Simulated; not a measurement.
# B20N19: the cost of one run

Method: DFT PBE, scalar-relativistic, plane waves, PAW.

**1. Starting point**

It takes space group Pm (No. 6, monoclinic). Conventional cell: a = 8.224 Å, b = 5.007 Å, c = 25.978 Å, α = 90.00°, β = 90.00°, γ = 90.00°. B (site symmetry 1) has 2 N at 1.44 Å in its first shell of neighbours. Around N (site symmetry m) lie 3 B at 1.44 Å. B (site symmetry m) has 3 N at 1.44 Å in its first shell of neighbours. Only part of the 29 independent sites is listed.

As a file:

```
B N
1.0
     5.00653    0.00000    0.00000
     0.00000    8.22416    0.00000
     0.00000    0.00000   25.97831
B N
20 19
Direct
  0.25000 0.36125 0.34644
  0.25000 0.86125 0.34644
  0.75000 0.36125 0.34644
  0.75000 0.86125 0.34644
  0.00000 0.22251 0.41732
  0.00000 0.72251 0.41732
  0.50000 0.22251 0.41732
  0.50000 0.72251 0.41732
  0.25000 0.08377 0.48819
  0.25000 0.58377 0.48819
  0.75000 0.08377 0.48819
  0.75000 0.58377 0.48819
  0.00000 0.44503 0.55907
  0.00000 0.94503 0.55907
  0.50000 0.44503 0.55907
  0.50000 0.94503 0.55907
  0.25000 0.30629 0.62994
  0.25000 0.80629 0.62994
  0.75000 0.30629 0.62994
  0.75000 0.80629 0.62994
  0.00000 0.31502 0.37006
  0.00000 0.81502 0.37006
  0.50000 0.31502 0.37006
  0.50000 0.81502 0.37006
  0.25000 0.17628 0.44093
  0.25000 0.67628 0.44093
  0.75000 0.17628 0.44093
  0.75000 0.67628 0.44093
  0.00000 0.03754 0.51181
  0.00000 0.53754 0.51181
  0.50000 0.03754 0.51181
  0.50000 0.53754 0.51181
  0.25000 0.39880 0.58268
  0.25000 0.89880 0.58268
  0.75000 0.39880 0.58268
  0.75000 0.89880 0.58268
  0.00000 0.26006 0.65356
  0.00000 0.76006 0.65356
  0.50000 0.26006 0.65356
```

Slab cut from the bulk at the bulk's listed lattice constants, lower half held.

**2. Relaxing the atoms**

input.yaml reads:

```yaml
crystal:
  lattice:
    - [5.0065284, 0.0, 0.0]
    - [0.0, 8.22415564, 0.0]
    - [0.0, 0.0, 25.9783137607]
  atoms:
    - { symbol: B, position: [0.25, 0.36124677, 0.3464428093] }
    - { symbol: B, position: [0.25, 0.86124677, 0.3464428093] }
    - { symbol: B, position: [0.75, 0.36124677, 0.3464428093] }
    - { symbol: B, position: [0.75, 0.86124677, 0.3464428093] }
    - { symbol: "N", position: [0.0, 0.315017945, 0.3700586194] }
    - { symbol: "N", position: [0.0, 0.815017945, 0.3700586194] }
    - { symbol: "N", position: [0.5, 0.315017945, 0.3700586194] }
    - { symbol: "N", position: [0.5, 0.815017945, 0.3700586194] }
    - { symbol: B, position: [0.0, 0.22250704, 0.4173174496] }
    - { symbol: B, position: [0.0, 0.72250704, 0.4173174496] }
    - { symbol: B, position: [0.5, 0.22250704, 0.4173174496] }
    - { symbol: B, position: [0.5, 0.72250704, 0.4173174496] }
    - { symbol: "N", position: [0.25, 0.176278215, 0.4409332597] }
    - { symbol: "N", position: [0.25, 0.676278215, 0.4409332597] }
    - { symbol: "N", position: [0.75, 0.176278215, 0.4409332597] }
    - { symbol: "N", position: [0.75, 0.676278215, 0.4409332597] }
    - { symbol: B, position: [0.25, 0.08376731, 0.4881920899] }
    - { symbol: B, position: [0.25, 0.58376731, 0.4881920899] }
    - { symbol: B, position: [0.75, 0.08376731, 0.4881920899] }
    - { symbol: B, position: [0.75, 0.58376731, 0.4881920899] }
    - { symbol: "N", position: [0.0, 0.037538485, 0.5118079101] }
    - { symbol: "N", position: [0.0, 0.537538485, 0.5118079101] }
    - { symbol: "N", position: [0.5, 0.037538485, 0.5118079101] }
    - { symbol: "N", position: [0.5, 0.537538485, 0.5118079101] }
    - { symbol: B, position: [0.0, 0.44502758, 0.5590667403] }
    - { symbol: B, position: [0.0, 0.94502758, 0.5590667403] }
    - { symbol: B, position: [0.5, 0.44502758, 0.5590667403] }
    - { symbol: B, position: [0.5, 0.94502758, 0.5590667403] }
    - { symbol: "N", position: [0.25, 0.398798755, 0.5826825504] }
    - { symbol: "N", position: [0.25, 0.898798755, 0.5826825504] }
    - { symbol: "N", position: [0.75, 0.398798755, 0.5826825504] }
    - { symbol: "N", position: [0.75, 0.898798755, 0.5826825504], spin: 0.5 }
    - { symbol: B, position: [0.25, 0.30628785, 0.6299413806] }
    - { symbol: B, position: [0.25, 0.80628785, 0.6299413806], spin: 0.5 }
    - { symbol: B, position: [0.75, 0.30628785, 0.6299413806] }
    - { symbol: B, position: [0.75, 0.80628785, 0.6299413806], spin: 0.5 }
    - { symbol: "N", position: [0.0, 0.260059025, 0.6535571907] }
    - { symbol: "N", position: [0.0, 0.760059025, 0.6535571907] }
    - { symbol: "N", position: [0.5, 0.260059025, 0.6535571907] }
basis:
  ecutwfc: 420.0
  fft_grid_basis: typed
kpoints:
  mp_grid: { grid: [5, 3, 1] }
hamiltonian:
  xc: pbe
  pseudopotentials: { kind: paw }
scf:
  occupations: { method: gaussian, width: 0.05 }
output:
  forces: true
  eigenvalues: true
  populations: true
efield:
  axis: 3
  dipole_correction: true
  ramp_width: 0.04
magnetization:
  spin_polarized: true
relax:
  adjacent_minimum: "off"
  f_tol: 0.04
  max_steps: 40
  constraints:
    - { sites: [0, 1, 2, 3, 4, 5, 6, 7, 8, 9, 10, 11, 12, 13, 14, 15, 16, 17, 18, 19] }
```

Started as:

```bash
$ dft run input.yaml --threads 4 --pin off --max-ram 8847MiB --backend cpu --events-out ev --progress --plain --runs-dir out
```

What time and memory should one allow on 4 threads of Arm Neoverse V1, shared host?

About 55 min, with a peak of 5.2 GiB.
